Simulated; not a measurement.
# CuCl3 (triplet): geometry optimisation

Where does this start of CuCl3 (triplet) end when it is relaxed?

Method: UKS PBE0/def2-TZVP; program: unnamed code, Gaussian basis.

### Step 1. Where the work starts

4 atoms, charge 0, spin multiplicity 3.

Atoms are counted from 1 here; the program's logs count them from 0.

Bond lengths: Cu1–Cl2 2.086 Å, Cu1–Cl3 2.086 Å, Cu1–Cl4 2.086 Å. Angles: Cl2–Cu1–Cl3 120.0°, Cl2–Cu1–Cl4 120.0°, Cl3–Cu1–Cl4 120.0°.

The start was built by rule and, where that kept it together, relaxed with GFN2-xTB. Sticks and bond lists go by distance. 

### Step 2. The run

Input file in.yaml:

```yaml
crystal:
  periodic: [false, false, false]
  atoms:
    - {symbol: Cu, position_ang: [0.000000, 0.000000, 0.000000]}
    - {symbol: Cl, position_ang: [2.085673, 0.012526, 0.010165]}
    - {symbol: Cl, position_ang: [-1.053682, 1.800004, -0.005603]}
    - {symbol: Cl, position_ang: [-1.031991, -1.812530, -0.004562]}
basis:
  gaussian: {orbitals: def2-TZVP}
magnetization: {spin_polarized: true, initial_magnetization: 2}
hamiltonian: {xc: pbe0}
relax: {f_tol: 0.004, max_steps: 80}
```

On the command line:

```console
dft run in.yaml --threads 1 --pin off --events-out ev --progress --plain --max-ram 2176MiB
```

Log:

```text
Functional definition: PBE0
  name "PBE0"
  cite "Adamo & Barone, J. Chem. Phys. 110, 6158 (1999) doi:10.1063/1.478522"
  cite "Perdew, Burke & Ernzerhof, Phys. Rev. Lett. 77, 3865 (1996) doi:10.1103/PhysRevLett.77.3865"
  parent pbe
  parameter a = 0.25
  parameter kappa = 0.804
  parameter beta = 0.06672455060314922
  exchange = (1 - a)*pbe_x(kappa = kappa, mu = beta*pi^2/3) + a*exact_x
  correlation = pbe_c(beta = beta)
1201 factors; integrals over basis functions are off by at most 4.7e-4 eV
mean field evaluation 1: about -82191.2849 eV, gradient 9.4e0 eV
mean field evaluation 2: about -82191.0407 eV, gradient 2.0e1 eV
mean field evaluation 4: about -82191.6249 eV, gradient 4.3e0 eV
mean field evaluation 8: about -82191.8035 eV, gradient 4.2e-1 eV
mean field evaluation 16: about -82191.8038 eV, gradient 1.4e-3 eV
mean field evaluation 32: about -82191.6833 eV, gradient 1.1e0 eV
mean field -82191.80378612 eV, -3020.4930775345 hartree, gradient 2.3e-5 eV, S^2 2.009131; 4 other end points of the search recorded, 0 dependent functions left out
the calculation of the forces begins
reference -82191.80381877 eV, -3020.4930787344 hartree; 41, 39 occupied and 115, 117 virtual orbitals, 1201 factors
relax step   1: F+E_penalty+E_count = -82191.80378612 eV  Δ(F+E_penalty+E_count) = +0.000e0 eV  max|allowed force component| = 1.066e-1 eV/Å  Δτ_max = 0.0000 Å  (132 SCF iters, accepted)
these checks for a lower state are left out or cut short: starts, cluster_reference, orbital_swaps, neighbouring_geometries, increment
1201 factors; integrals over basis functions are off by at most 4.8e-4 eV
mean field -82191.80487800 eV, -3020.4931176603 hartree, gradient 9.4e-6 eV, S^2 2.009179; 0 other end points of the search recorded, 0 dependent functions left out
the calculation of the forces begins
reference -82191.80491065 eV, -3020.4931188600 hartree; 41, 39 occupied and 115, 117 virtual orbitals, 1201 factors
relax step   2: F+E_penalty+E_count = -82191.80487800 eV  Δ(F+E_penalty+E_count) = -1.092e-3 eV  max|allowed force component| = 2.786e-2 eV/Å  Δτ_max = 0.0055 Å  (60 SCF iters, accepted)
these checks for a lower state are left out or cut short: starts, cluster_reference, orbital_swaps, neighbouring_geometries, increment
1201 factors; integrals over basis functions are off by at most 4.9e-4 eV
mean field -82191.80495990 eV, -3020.4931206700 hartree, gradient 1.9e-5 eV, S^2 2.009195; 0 other end points of the search recorded, 0 dependent functions left out
the calculation of the forces begins
reference -82191.80499254 eV, -3020.4931218696 hartree; 41, 39 occupied and 115, 117 virtual orbitals, 1201 factors
relax step   3: F+E_penalty+E_count = -82191.80495990 eV  Δ(F+E_penalty+E_count) = -8.190e-5 eV  max|allowed force component| = 5.618e-4 eV/Å  Δτ_max = 0.0020 Å  (72 SCF iters, accepted)
1201 factors; integrals over basis functions are off by at most 4.9e-4 eV
mean field evaluation 64: about -82191.8035 eV, gradient 4.5e-1 eV
mean field -82191.80495990 eV, -3020.4931206700 hartree, gradient 1.9e-5 eV, S^2 2.009195; 5 other end points of the search recorded, 0 dependent functions left out
the calculation of the forces begins
reference -82191.80499254 eV, -3020.4931218696 hartree; 41, 39 occupied and 115, 117 virtual orbitals, 1201 factors
Total energy: -82191.80499254 eV, -3020.4931218696 hartree
Atom 0 at     0.000074     0.000000     0.000000 Å, force     0.000100     0.000001     0.000000 eV/Å
Atom 1 at     2.093103     0.012571     0.010201 Å, force     0.000562     0.000003     0.000003 eV/Å
Atom 2 at    -1.057471     1.806264    -0.005623 Å, force    -0.000334     0.000503    -0.000002 eV/Å
Atom 3 at    -1.035705    -1.818835    -0.004578 Å, force    -0.000328    -0.000507    -0.000001 eV/Å
Dipole moment:    -0.000027    -0.000000    -0.000000 e Å
```

Run time: 83 s. Hardware: 1 thread of Arm Neoverse V2, shared host; peak memory 0.57 GiB.

Along the way:

| step | energy from step 1 (eV) | largest force component (eV/Å) |
| --- | --- | --- |
| 1 | 0.0000 | 0.1066 |
| 2 | -0.0011 | 0.0279 |
| 3 | -0.0012 | 0.0006 |

Close pairs (by a distance rule), those that changed most:

| bond | before (Å) | after (Å) | change (Å) |
| --- | --- | --- | --- |
| Cu1–Cl2 | 2.086 | 2.093 | +0.007 |
| Cu1–Cl4 | 2.086 | 2.093 | +0.007 |
| Cu1–Cl3 | 2.086 | 2.093 | +0.007 |

Mulliken charges at the end point, from the report:

| atom | value (e) |
| --- | --- |
| Cu1 | 0.52 |
| Cl2 | -0.17 |
| Cl3 | -0.17 |
| Cl4 | -0.17 |

At the end: Bond lengths: Cu1–Cl2 2.093 Å, Cu1–Cl3 2.093 Å, Cu1–Cl4 2.093 Å. Angles: Cl2–Cu1–Cl3 120.0°, Cl2–Cu1–Cl4 120.0°, Cl3–Cu1–Cl4 120.0°.

### Step 3. Summary of results

| quantity | value |
| --- | --- |
| steps | 3 |
| energy gained | 0.001 eV |
| shift from the start (rms) | 0.006 Å |
| total energy | -82191.8050 eV |
| dipole moment | 0.00 D |
| ⟨S²⟩ | 2.009 |

**Reading.** The bonds of the start are those of the end. Cu1–Cl2 went from 2.086 to 2.093 Å. No vibrations were run, so this is a stationary point, not a proven minimum, and this spin need not be the ground state's.
